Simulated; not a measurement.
# Mg2Zr3: one candidate of a structure search, part 2 of 2

Where does this trial cell of Mg2Zr3 go when cell and atoms are let free?

DFT PBE, scalar-relativistic, plane waves, PAW. Earlier steps stand in the parts before.

**4. Spin check on a coarse mesh**

Input file input.yaml:

```yaml
crystal:
  lattice:
    - [4.9208397094, 0.0, 0.0]
    - [-2.4604198547, 4.2615721963, 0.0]
    - [0.0, 0.0, 6.2894383031]
  atoms:
    - { symbol: Mg, position: [0.6666666667, 0.3333333333, 0.3611021407] }
    - { symbol: Mg, position: [0.3333333333, 0.6666666667, 0.6388978593] }
    - { symbol: Zr, position: [0.6666666667, 0.3333333333, 0.8813453937], spin: 1.0 }
    - { symbol: Zr, position: [0.3333333333, 0.6666666667, 0.1186546063], spin: 1.0 }
    - { symbol: Zr, position: [0.0, 0.0, 0.0], spin: 1.0 }
basis:
  ecutwfc: 420
kpoints:
  mp_grid: { grid: [6, 6, 4] }
hamiltonian:
  xc: pbe
scf:
  occupations: { method: gaussian, width: 0.1 }
  lower_state_search: "off"
output:
  forces: true
  stress: true
  eigenvalues: true
  populations: true
magnetization:
  spin_polarized: true
```

Started as:

```console
$ dft run input.yaml --threads 1 --pin off --max-ram 2560MiB --backend cpu --events-out ev --progress --plain --runs-dir out
```

Log, shortened:

```text
[...]
SCF converged after 17 iterations
Magnetization: -0.0000 μB (28.0000 up, 28.0000 down)
Absolute magnetization: 0.0000 μB (∫|ρ↑−ρ↓|, with the PAW one-centre terms)
Spin contamination: 0.0000 ħ² per cell (⟨S²⟩ above its minimum at these occupations)
[...]
       -0.000000      -0.074241       0.000000
       -0.000000       0.000000      -0.028783
  P = ⅓ Tr σ = -0.0591 GPa (-0.591 kbar)
--- Band table (eV; the first three rows and the last of 48) ---
[...]
--- Löwdin populations: 5 sites ---
  site symbol       q [e]    m [muB]
     0     Mg      9.0891    -0.0000
     1     Mg      9.0891    -0.0000
     2     Zr     12.4403    -0.0000
     3     Zr     12.4403    -0.0000
     4     Zr     12.2043     0.0000
  spilling = 0.013158 (of n_electrons = 56.000000)
```

It took 28 s on 1 thread of Arm Neoverse V1, shared host; peak memory 0.47 GiB.

Per atom:

```csv
atom,Löwdin electrons
Mg1,9.09
Mg2,9.09
Zr3,12.44
Zr4,12.44
Zr5,12.20
```

The Löwdin counts miss 0.74 of the 56 electrons, which the atomic orbitals do not span, so they are no charges.

The same cell is solved with trial moments on Zr. The largest site moment that stays is 0.00 μB and the cell's total 0.00 μB. The workflow keeps spin only above 0.25 μB on a site, so the next run goes without spin.

**5. Relaxation on the finer mesh**

The end of the coarse run is made exact in the group found at a tolerance of 0.06 Å and reduced to its primitive cell.

Input file input.yaml:

```yaml
crystal:
  lattice:
    - [4.9208397094, 0.0, 0.0]
    - [-2.4604198547, 4.2615721963, 0.0]
    - [0.0, 0.0, 6.2894383031]
  atoms:
    - { symbol: Mg, position: [0.6666666667, 0.3333333333, 0.3611021407] }
    - { symbol: Mg, position: [0.3333333333, 0.6666666667, 0.6388978593] }
    - { symbol: Zr, position: [0.6666666667, 0.3333333333, 0.8813453937] }
    - { symbol: Zr, position: [0.3333333333, 0.6666666667, 0.1186546063] }
    - { symbol: Zr, position: [0.0, 0.0, 0.0] }
basis:
  ecutwfc: 420
kpoints:
  mp_grid: { grid: [12, 12, 6] }
hamiltonian:
  xc: pbe
scf:
  occupations: { method: gaussian, width: 0.1 }
output:
  forces: true
  stress: true
  eigenvalues: true
relax:
  adjacent_minimum: "off"
  f_tol: 0.01
  max_steps: 80
  cell: { stress_tol: 0.05 }
```

Started as:

```console
$ dft run input.yaml --threads 1 --pin off --max-ram 2560MiB --backend cpu --events-out ev --progress --plain --runs-dir out
```

Log:

```text
Warning: RAYON_NUM_THREADS=1 ignored (pool sized by the plan → 1); use --threads N
[... 9 set-up lines as earlier in the session ...]
Crystal: 5 atoms, lattice volume = 131.893 Å³
Basis set: ecut = 420 eV, 2631 PW (Γ), exchange–correlation on 72×72×90 points (8 copies of the dense FFT grid, shifted against one another)
Bands: 34, of which v1, the nominal top of the filled ones, is band 28 counted from 1 (27 counted from 0)
[... 1 set-up line as earlier in the session ...]
Space group: P-3m1 (ITA 164), of the structure as read, at distance tolerance 5.1e-5 Å
k-points: 100 of 864
[... 8 set-up lines as earlier in the session ...]
SCF iter   1: F=—  HF=-16396.986459 eV  |F-HF|=—  |Δ(HF+E_count)|=         —  Δρ=5.39e-3  dr2=4.50e-2  ethr=1.77e-3  ⟨swp⟩=4.7  Hψ=13471  notcnv=0
preconditioner: auto → Kerker (q_TF=auto, 2.365 Å⁻¹)  [metal: Δε(μ)=0.003 eV  Ē_g=2.779 eV  σ=0.100 eV  W_gap=0.02  n_scr=22 (ndim 8)  ℏωp=12.9 eV  f_vac=0.009  D(μ)=6.92/eV (n_scr^D=60)]
SCF iter   2: F=—  HF=-16396.983721 eV  |F-HF|=—  |Δ(HF+E_count)|=   2.74e-3  Δρ=3.23e-3  dr2=1.73e-2  ethr=8.04e-5  ⟨swp⟩=1.1  Hψ=4228  notcnv=0
SCF iter   3: F=—  HF=-16396.982580 eV  |F-HF|=—  |Δ(HF+E_count)|=   1.14e-3  Δρ=5.13e-4  dr2=2.99e-4  ethr=3.09e-5  ⟨swp⟩=2.0  Hψ=4062  notcnv=0  defer=1
SCF iter   4: F=—  HF=-16396.982560 eV  |F-HF|=—  |Δ(HF+E_count)|=   1.98e-5  Δρ=1.83e-4  dr2=5.64e-5  ethr=5.35e-7  ⟨swp⟩=2.1  Hψ=5875  notcnv=0  defer=1
SCF iter   5: F=—  HF=-16396.982587 eV  |F-HF|=—  |Δ(HF+E_count)|=   2.71e-5  Δρ=7.33e-5  dr2=1.44e-5  ethr=1.01e-7  ⟨swp⟩=2.3  Hψ=4993  notcnv=0  defer=1
SCF iter   6: F=—  HF=-16396.982592 eV  |F-HF|=—  |Δ(HF+E_count)|=   4.93e-6  Δρ=2.66e-5  dr2=1.89e-6  ethr=2.58e-8  ⟨swp⟩=2.2  Hψ=4791  notcnv=0  defer=1
SCF iter   7: F=—  HF=-16396.982592 eV  |F-HF|=—  |Δ(HF+E_count)|=   7.40e-8  Δρ=9.24e-6  dr2=2.81e-7  ethr=3.38e-9  ⟨swp⟩=2.2  Hψ=5740  notcnv=0  defer=1
SCF iter   8: F=-16396.982592 eV  HF=-16396.982592 eV  |F-HF|=2.39e-9  |Δ(HF+E_count)|=   5.14e-9  Δρ=3.04e-6  dr2=2.48e-8  ethr=1.79e-10  ⟨swp⟩=5.5  Hψ=11724  notcnv=0
SCF 1 converged in 8 iterations: F = -16396.982592 eV  dr2 = 2.48e-8
relax step   1: F+E_penalty+E_count = -16396.98259207 eV  Δ(F+E_penalty+E_count) = +0.000e0 eV  max|allowed force component| = 1.977e-2 eV/Å  Δτ_max = 0.0000 Å  P = -0.060 GPa  Ω = 131.893 Å³  (8 SCF iters, dr2 threshold 1.00e-7 eV, accepted)
Crystal: 5 atoms, lattice volume = 131.708 Å³
[... 2 set-up lines as earlier in the session ...]
iter 1 solved again at ethr=3.04e-7 eV; its pass at ethr=3.10e-3 eV (dr2=1.70e-4 eV) is discarded
SCF iter   1: F=—  HF=-16396.983054 eV  |F-HF|=—  |Δ(HF+E_count)|=         —  Δρ=2.86e-4  dr2=1.92e-4  ethr=3.04e-7  ⟨swp⟩=2.9  Hψ=17099  notcnv=0
preconditioner: auto → Kerker (q_TF=auto, 2.366 Å⁻¹)  [metal: Δε(μ)=0.005 eV  Ē_g=2.785 eV  σ=0.100 eV  W_gap=0.03  n_scr=22 (ndim 8)  ℏωp=12.9 eV  f_vac=0.005  D(μ)=6.90/eV (n_scr^D=60)]
SCF iter   2: F=—  HF=-16396.983038 eV  |F-HF|=—  |Δ(HF+E_count)|=   1.64e-5  Δρ=1.45e-4  dr2=3.90e-5  ethr=3.04e-7  ⟨swp⟩=1.4  Hψ=3461  notcnv=0
SCF iter   3: F=—  HF=-16396.983047 eV  |F-HF|=—  |Δ(HF+E_count)|=   8.85e-6  Δρ=3.29e-5  dr2=1.35e-6  ethr=6.97e-8  ⟨swp⟩=2.0  Hψ=4285  notcnv=0
iter 4 did not close the SCF: its close was put off for the readings that it lacked (scf_convergence_deferred on its scf_iter line)
SCF iter   4: F=-16396.983047 eV  HF=-16396.983047 eV  |F-HF|=2.90e-8  |Δ(HF+E_count)|=   4.32e-7  Δρ=6.52e-6  dr2=9.24e-8  ethr=2.42e-9  ⟨swp⟩=2.0  Hψ=4978  notcnv=0
iter 5 did not close the SCF: its close was put off for the readings that it lacked (scf_convergence_deferred on its scf_iter line)
SCF iter   5: F=-16396.983047 eV  HF=-16396.983047 eV  |F-HF|=1.50e-9  |Δ(HF+E_count)|=   4.08e-9  Δρ=1.70e-6  dr2=6.33e-9  ethr=1.65e-10  ⟨swp⟩=2.3  Hψ=4736  notcnv=0
SCF iter   6: F=-16396.983047 eV  HF=-16396.983047 eV  |F-HF|=2.58e-10  |Δ(HF+E_count)|=  3.60e-10  Δρ=6.05e-7  dr2=5.20e-10  ethr=1.13e-11  ⟨swp⟩=2.0  Hψ=11158  notcnv=0
SCF 2 converged in 6 iterations: F = -16396.983047 eV  dr2 = 5.20e-10
relax step   2: F+E_penalty+E_count = -16396.98304737 eV  Δ(F+E_penalty+E_count) = -4.553e-4 eV  max|allowed force component| = 1.280e-2 eV/Å  Δτ_max = 0.0067 Å  P = -0.046 GPa  Ω = 131.708 Å³  energy of the carried Pulay correction = +1.198e-5 eV  (6 SCF iters, dr2 threshold 1.09e-7 eV, accepted)
Crystal: 5 atoms, lattice volume = 131.565 Å³
iter 1 solved again at ethr=6.78e-7 eV; its pass at ethr=3.10e-3 eV (dr2=3.79e-4 eV) is discarded
SCF iter   1: F=—  HF=-16396.983133 eV  |F-HF|=—  |Δ(HF+E_count)|=         —  Δρ=2.10e-4  dr2=3.60e-4  ethr=6.78e-7  ⟨swp⟩=2.0  Hψ=15260  notcnv=0
preconditioner: auto → Kerker (q_TF=auto, 2.366 Å⁻¹)  [metal: Δε(μ)=0.002 eV  Ē_g=2.788 eV  σ=0.100 eV  W_gap=0.01  n_scr=22 (ndim 8)  ℏωp=12.9 eV  f_vac=0.005  D(μ)=6.91/eV (n_scr^D=60)]
SCF iter   2: F=—  HF=-16396.983096 eV  |F-HF|=—  |Δ(HF+E_count)|=   3.77e-5  Δρ=1.10e-4  dr2=1.12e-4  ethr=6.43e-7  ⟨swp⟩=1.0  Hψ=3400  notcnv=0
SCF iter   3: F=—  HF=-16396.983078 eV  |F-HF|=—  |Δ(HF+E_count)|=   1.76e-5  Δρ=3.16e-5  dr2=3.94e-6  ethr=2.00e-7  ⟨swp⟩=2.0  Hψ=3929  notcnv=0
SCF iter   4: F=—  HF=-16396.983084 eV  |F-HF|=—  |Δ(HF+E_count)|=   5.86e-6  Δρ=1.54e-5  dr2=6.23e-7  ethr=7.03e-9  ⟨swp⟩=2.0  Hψ=6107  notcnv=0
SCF iter   5: F=—  HF=-16396.983084 eV  |F-HF|=—  |Δ(HF+E_count)|=   1.60e-7  Δρ=6.76e-6  dr2=1.56e-7  ethr=1.11e-9  ⟨swp⟩=2.0  Hψ=5778  notcnv=0
SCF iter   6: F=-16396.983084 eV  HF=-16396.983084 eV  |F-HF|=2.18e-10  |Δ(HF+E_count)|=   1.09e-9  Δρ=2.40e-6  dr2=1.64e-8  ethr=3.98e-11  ⟨swp⟩=3.0  Hψ=12841  notcnv=0
SCF 3 converged in 6 iterations: F = -16396.983084 eV  dr2 = 1.64e-8
relax step   3: F+E_penalty+E_count = -16396.98308365 eV  Δ(F+E_penalty+E_count) = -3.628e-5 eV  max|allowed force component| = 1.047e-2 eV/Å  Δτ_max = 0.0015 Å  P = +0.027 GPa  Ω = 131.565 Å³  energy of the carried Pulay correction = +2.125e-5 eV  (6 SCF iters, dr2 threshold 2.23e-8 eV, accepted)
Crystal: 5 atoms, lattice volume = 131.608 Å³
iter 1 solved again at ethr=1.11e-7 eV; its pass at ethr=3.10e-3 eV (dr2=6.20e-5 eV) is discarded
SCF iter   1: F=—  HF=-16396.983102 eV  |F-HF|=—  |Δ(HF+E_count)|=         —  Δρ=8.46e-5  dr2=5.94e-5  ethr=1.11e-7  ⟨swp⟩=2.1  Hψ=15243  notcnv=0
preconditioner: auto → Kerker (q_TF=auto, 2.366 Å⁻¹)  [metal: Δε(μ)=0.005 eV  Ē_g=2.787 eV  σ=0.100 eV  W_gap=0.03  n_scr=22 (ndim 8)  ℏωp=12.9 eV  f_vac=0.005  D(μ)=6.91/eV (n_scr^D=60)]
SCF iter   2: F=—  HF=-16396.983106 eV  |F-HF|=—  |Δ(HF+E_count)|=   3.55e-6  Δρ=4.42e-5  dr2=1.83e-5  ethr=1.06e-7  ⟨swp⟩=1.0  Hψ=3400  notcnv=0
SCF iter   3: F=—  HF=-16396.983101 eV  |F-HF|=—  |Δ(HF+E_count)|=   4.68e-6  Δρ=1.09e-5  dr2=5.21e-7  ethr=3.26e-8  ⟨swp⟩=2.0  Hψ=3940  notcnv=0
SCF iter   4: F=—  HF=-16396.983101 eV  |F-HF|=—  |Δ(HF+E_count)|=   1.28e-7  Δρ=5.14e-6  dr2=5.33e-8  ethr=9.31e-10  ⟨swp⟩=2.0  Hψ=6148  notcnv=0
SCF iter   5: F=—  HF=-16396.983101 eV  |F-HF|=—  |Δ(HF+E_count)|=   1.72e-8  Δρ=2.09e-6  dr2=1.52e-8  ethr=9.51e-11  ⟨swp⟩=2.0  Hψ=5374  notcnv=0
SCF iter   6: F=-16396.983101 eV  HF=-16396.983101 eV  |F-HF|=7.64e-11  |Δ(HF+E_count)|=  5.20e-10  Δρ=8.01e-7  dr2=2.08e-9  ethr=1.22e-11  ⟨swp⟩=4.0  Hψ=11119  notcnv=0
SCF 4 converged in 6 iterations: F = -16396.983101 eV  dr2 = 2.08e-9
relax step   4: F+E_penalty+E_count = -16396.98310077 eV  Δ(F+E_penalty+E_count) = -1.712e-5 eV  max|allowed force component| = 1.667e-4 eV/Å  Δτ_max = 0.0008 Å  P = -0.000 GPa  Ω = 131.608 Å³  energy of the carried Pulay correction = +1.843e-5 eV  (6 SCF iters, dr2 threshold 6.86e-9 eV, accepted)
Initial wavefunctions: pseudopotential atomic-orbital guess (no wavefunctions were taken with the density)
iter 1 solved again at ethr=4.94e-8 eV; its pass at ethr=3.10e-3 eV (dr2=2.77e-5 eV) is discarded
SCF iter   1: F=—  HF=-16396.983076 eV  |F-HF|=—  |Δ(HF+E_count)|=         —  Δρ=3.16e-6  dr2=3.75e-9  ethr=4.94e-8  ⟨swp⟩=3.1  Hψ=23557  notcnv=0
eigensolver tolerance schedule: the retry pair's looser diagonalisation over-reported the residual by 7387.43 of it (diagonalisation noise at 0.13 of the residual, at the tolerance the schedule requests for it); recorded, not acted on — ethr = c·dr2/N_el stays at c = 1.0e-1
preconditioner: auto → Kerker (q_TF=auto, 2.366 Å⁻¹)  [metal: Δε(μ)=0.004 eV  Ē_g=2.787 eV  σ=0.100 eV  W_gap=0.02  n_scr=22 (ndim 8)  ℏωp=12.9 eV  f_vac=0.005  D(μ)=6.91/eV (n_scr^D=60)]
SCF iter   2: F=—  HF=-16396.983083 eV  |F-HF|=—  |Δ(HF+E_count)|=   7.66e-6  Δρ=1.67e-6  dr2=1.71e-9  ethr=6.69e-12  ⟨swp⟩=3.0  Hψ=7903  notcnv=0
SCF iter   3: F=—  HF=-16396.983083 eV  |F-HF|=—  |Δ(HF+E_count)|=  8.55e-10  Δρ=5.76e-7  dr2=6.44e-10  ethr=3.06e-12  ⟨swp⟩=2.0  Hψ=6048  notcnv=0
SCF iter   4: F=—  HF=-16396.983083 eV  |F-HF|=—  |Δ(HF+E_count)|=  1.46e-10  Δρ=2.04e-7  dr2=1.43e-10  ethr=1.15e-12  ⟨swp⟩=2.0  Hψ=3880  notcnv=0
iter 5 did not close the SCF: its close was put off for the readings that it lacked (scf_convergence_deferred on its scf_iter line)
SCF iter   5: F=-16396.983083 eV  HF=-16396.983083 eV  |F-HF|=1.09e-11  |Δ(HF+E_count)|=  2.91e-11  Δρ=8.63e-8  dr2=2.05e-11  ethr=1.00e-12  ⟨swp⟩=1.1  Hψ=3409  notcnv=0
SCF iter   6: F=-16396.983083 eV  HF=-16396.983083 eV  |F-HF|=3.64e-12  |Δ(HF+E_count)|=  7.28e-12  Δρ=3.22e-8  dr2=3.86e-12  ethr=1.00e-12  ⟨swp⟩=2.3  Hψ=10210  notcnv=0
SCF 5 converged in 6 iterations: F = -16396.983083 eV  dr2 = 3.86e-12
relax step   5: F+E_penalty+E_count = -16396.98308327 eV  Δ(F+E_penalty+E_count) = +1.750e-5 eV  max|allowed force component| = 1.692e-4 eV/Å  Δτ_max = 0.0000 Å  P = -0.000 GPa  Ω = 131.608 Å³  stress off target by 1.23e-3 GPa  SCF on the basis re-selected at this cell (its energy is not comparable with the rows above)  (6 SCF iters)
basis re-selected at this cell: Δ(F+E_penalty+E_count) = +1.750e-5 eV, ΔP = -0.000 GPa vs the last step (what re-selecting the basis moved, of the pressure what is left beyond the Pulay correction that the steps carried, after the strain that the cell walked since its last selection, with what the two solves' SCF thresholds leave and, on support functions, any second-order correction that the steps lacked; it is no measure of the basis error at this ecutwfc). This SCF's stress stands 1.23e-3 GPa from its target on what of the cell is left free (relax.cell.stress_tol is 5.00e-2 GPa) and its largest allowed force component is 1.69e-4 eV/Å (relax.f_tol is 1.00e-2 eV/Å): within both
SCF converged after 6 iterations
Free energy (F): -16396.983083 eV
Harris-Foulkes:  -16396.983083 eV  (|F-HF|=3.64e-12)
Internal energy: -16396.948539 eV  (E = F + TS)
E sigma→0 (E₀):  -16396.965811 eV
Entropy (-TS):   -0.034544 eV (-6.909 meV/atom)
Fermi energy:    8.772709 eV
--- Per-component energies (eV) ---
  E_band       = -1115.177576
  E_kinetic    = 1148.347315
  E_local      = -5937.483503  (includes V_loc(G=0)·N_el)
  E_nonlocal   = 436.652850
  E_hartree    = 2090.034157
  E_xc         = -539.632585
  E_vxc        = -643.315678  (∫ρ·V_xc dr)
  E_paw        = -9448.446372  (= ΣΔE_a)
  E_vpaw       = -299.446979  (= ΣTr[D̂ρ^β])
  E_aug_tail   = 0.000069  (compensation charges beyond the density's cutoff)
  E_ewald      = -4146.420470
  E_smearing   = -0.034544  (= −TS)
  E_closure    = 0.000000  (closes the sum)
  Σ components = -16396.983083   (vs F -16396.983083, Δ=0.00e0)
--- Forces (eV/Å), atoms counted from 1 ---
  atom   1  Mg     0.00000000     0.00000000     0.00016915
  atom   2  Mg    -0.00000000    -0.00000000    -0.00016915
  atom   3  Zr     0.00000000     0.00000000    -0.00001697
  atom   4  Zr     0.00000000    -0.00000000     0.00001697
  atom   5  Zr     0.00000000     0.00000000     0.00000000
  max |Σ_I F_I| component: 9.25e-18 eV/Å
--- Stress (GPa, compression-positive) ---
        0.000483       0.000000      -0.000000
        0.000000       0.000483       0.000000
       -0.000000       0.000000      -0.001230
  P = ⅓ Tr σ = -0.0001 GPa (-0.001 kbar)
--- Band table (eV; the first three rows and the last of 100) ---
  k-point 0: bands = ["-66.7871", "-66.7864", "-39.8762", "-39.6749", "-39.6114", "-33.5487", "-33.5487", "-33.5441", "-33.5441", "-33.5322", "-33.5293", "-18.2041", "-18.2041", "-17.9251", "-17.9238", "-17.9238", "-17.8688", "-17.7495", "-17.2785", "-17.2785", "3.3117", "6.6484", "6.7897", "7.2353", "7.2353", "8.3003", "8.3003", "9.2246", "9.2246", "9.6696", "10.2178", "10.2178", "10.2658", "10.7502"]
  k-point 1: bands = ["-66.7871", "-66.7864", "-39.8762", "-39.6749", "-39.6115", "-33.5487", "-33.5487", "-33.5441", "-33.5441", "-33.5322", "-33.5292", "-18.2041", "-18.2041", "-17.9253", "-17.9238", "-17.9238", "-17.8687", "-17.7499", "-17.2785", "-17.2785", "3.4370", "5.9866", "7.2169", "7.2169", "7.2822", "8.2509", "8.2509", "9.2156", "9.2156", "9.5164", "10.3110", "10.3110", "10.3862", "10.8793"]
  k-point 2: bands = ["-66.7871", "-66.7864", "-39.8762", "-39.6749", "-39.6115", "-33.5487", "-33.5487", "-33.5441", "-33.5441", "-33.5322", "-33.5290", "-18.2041", "-18.2041", "-17.9256", "-17.9238", "-17.9238", "-17.8685", "-17.7508", "-17.2785", "-17.2785", "3.7988", "5.1915", "7.1814", "7.1814", "7.6612", "8.1623", "8.1623", "9.2004", "9.2004", "9.3208", "10.4953", "10.4953", "10.5340", "11.1575"]
  k-point 99: bands = ["-66.7867", "-66.7867", "-39.7460", "-39.7098", "-39.7098", "-33.5493", "-33.5468", "-33.5468", "-33.5436", "-33.5303", "-33.5303", "-18.3018", "-18.3018", "-18.0247", "-17.9609", "-17.7398", "-17.7398", "-17.5080", "-17.3835", "-17.3835", "6.0693", "6.0693", "6.5640", "6.5640", "7.2694", "7.3975", "8.4508", "8.4615", "8.4615", "9.3530", "9.3530", "9.5377", "10.7688", "11.0795"]
--- Relaxed structure (4 steps of the walk, 4 accepted, 1 SCFs on fresh bases) ---
  F+E_penalty+E_count = -16396.98308327 eV   max|allowed force component| = 1.692e-4 eV/Å   (the final SCF, on the basis selected at the relaxed cell)
  cell:  # Å, volume = 131.6083 Å³
    - [4.923456017300764, -4.468385521273597e-33, -9.780232767238685e-19]
    - [-2.461728008650382, 4.263837985397818, 4.890116383619291e-19]
    - [-1.2500340228912758e-18, 0.0, 6.269205381581893]
  atoms:
    - { symbol: Mg, position: [0.6666666666666666, 0.33333333333333326, 0.3602819490031696] }
    - { symbol: Mg, position: [0.33333333333333326, 0.6666666666666665, 0.6397180509968304] }
    - { symbol: Zr, position: [0.6666666666666666, 0.33333333333333326, 0.8804000561511369] }
    - { symbol: Zr, position: [0.33333333333333326, 0.6666666666666665, 0.11959994384886288] }
    - { symbol: Zr, position: [3.419996532741246e-35, -2.259647209615814e-35, -3.10292241759014e-20] }
```

Wall time 2 min (1 thread of Arm Neoverse V1, shared host); peak memory 0.61 GiB.

Relaxation path:

| step | E - E(step 1) (eV/cell) | largest force component (eV/Å) | pressure (GPa) | volume (Å³) |
| --- | --- | --- | --- | --- |
| 1 | 0.0000 | 0.0198 | -0.06 | 131.89 |
| 2 | -0.0005 | 0.0128 | -0.05 | 131.71 |
| 3 | -0.0005 | 0.0105 | 0.03 | 131.56 |
| 4 | -0.0005 | 0.0002 | 0.00 | 131.61 |
| 5 | -0.0005 | 0.0002 | 0.00 | 131.61 |

Step 1 is the start. Step 5 repeats the geometry before it on a plane-wave basis chosen anew for that cell, so its energy need not be comparable with the rows above.

|  | before | after | change |
| --- | --- | --- | --- |
| a (Å) | 4.921 | 4.923 | +0.1 % |
| b (Å) | 4.921 | 4.923 | +0.1 % |
| c (Å) | 6.289 | 6.269 | -0.3 % |
| volume (Å³/atom) | 26.38 | 26.32 | -0.2 % |
| shortest distance (Å) | 2.937 | 2.940 | +0.1 % |
| space group (0.01 Å) | P-3m1 | P-3m1 | same |

The run keeps the 12 symmetry operations of the start, so it could not have lowered the symmetry.

**6. The same system, input altered**

Input file input.yaml:

```yaml
crystal:
  lattice:
    - [4.9234560173, 0.0, 0.0]
    - [-2.4617280087, 4.2638379854, 0.0]
    - [0.0, 0.0, 6.2692053816]
  atoms:
    - { symbol: Mg, position: [0.6666666667, 0.3333333333, 0.360281949] }
    - { symbol: Mg, position: [0.3333333333, 0.6666666667, 0.639718051] }
    - { symbol: Zr, position: [0.6666666667, 0.3333333333, 0.8804000562] }
    - { symbol: Zr, position: [0.3333333333, 0.6666666667, 0.1195999438] }
    - { symbol: Zr, position: [0.0, 0.0, 0.0] }
basis:
  ecutwfc: "80 eV"
kpoints:
  mp_grid: { grid: [12, 12, 6] }
hamiltonian:
  xc: pbe
scf:
  occupations: { method: gaussian, width: 0.1 }
  max_iter: 100
output:
  forces: true
  eigenvalues: true
  stress: true
```

Started as:

```console
$ dft run input.yaml --threads 1 --pin off --max-ram 2560MiB --backend cpu --events-out ev --progress --plain --runs-dir out
```

Log, shortened:

```text
Warning: basis.ecutwfc = 80 eV is below the records' recommended 420 eV, and the density's cutoff is lower with it unless basis.ecutrho_ratio is high enough to keep the records' density cutoff: compare with a run at a higher cutoff
Warning: RAYON_NUM_THREADS=1 ignored (pool sized by the plan → 1); use --threads N
[...]
[... 4 set-up lines as earlier in the session ...]
[...]
Fermi energy:    10.472730 eV
[...]
--- Forces (eV/Å), atoms counted from 1 ---
  atom   1  Mg    -0.00000000    -0.00000000    -1.88225225
  atom   2  Mg     0.00000000     0.00000000     1.88225225
  atom   3  Zr    -0.00000000    -0.00000000    -6.61943538
  atom   4  Zr     0.00000000     0.00000000     6.61943538
  atom   5  Zr    -0.00000000     0.00000000     0.00000000
[...]
--- Stress (GPa, compression-positive) ---
       14.513258       0.000000      -0.000000
        0.000000      14.513258      -0.000000
       -0.000000      -0.000000     -34.242249
  P = ⅓ Tr σ = -1.7386 GPa (-17.386 kbar)
--- Band table (eV; the first three rows and the last of 100) ---
[...]
```

Wall time 4.1 s (1 thread of Arm Neoverse V1, shared host); peak memory 0.31 GiB.

**7. Checking the result**

The run converged and reported no error, with warnings (cutoff below recommended). It gives a largest force of 6.6 eV/Å, far from the sound run.

In the input, basis.ecutwfc is 80 eV. With so few plane waves the basis is incomplete by a wide margin. The potentials' recommended cutoff is 420 eV.

The way back: set basis.ecutwfc to 420.

```csv
run,ending,energy change,pressure (GPa),gap (eV),force (eV/Å),cycles,time
step 5,converged,0,0.0,0.00,0.00,-,2 min
altered,converged,+169.77 eV/atom,-1.7,0.00,6.62,10,4.1 s
```

Changing the cutoff moves the energy by +169.77 eV/atom, and the pressure goes from 0.0 to -1.7 GPa and the largest force goes from 0.00 to 6.62 eV/Å. The lower cutoff gives the higher energy: the smaller basis describes the state less well. The log warns that the cutoff is under what these potentials recommend, so the shift is basis error.

**8. What came out**

What follows sums up all 2 parts. Changes of volume or cell count from the first structure of part 1.

| quantity | value |
| --- | --- |
| symmetry at the end (tolerance 0.05 Å) | space group P-3m1 (No. 164) |
| conventional cell | a = 4.923 Å, b = 4.923 Å, c = 6.269 Å, α = 90.00°, β = 90.00°, γ = 120.00° |
| volume | 26.32 Å³/atom |
| energy over the elements | +0.43 eV/atom |
| gap on the mesh | none (metal) |

The space group P-3m1 (No. 164) is kept, and the volume per atom grows by 62.9 % from the first guess. The formation energy is positive, so the separate elements lie lower. No finished test with a distortion of lower symmetry is shown, so the end may be a saddle point. Other magnetic orders were not searched.
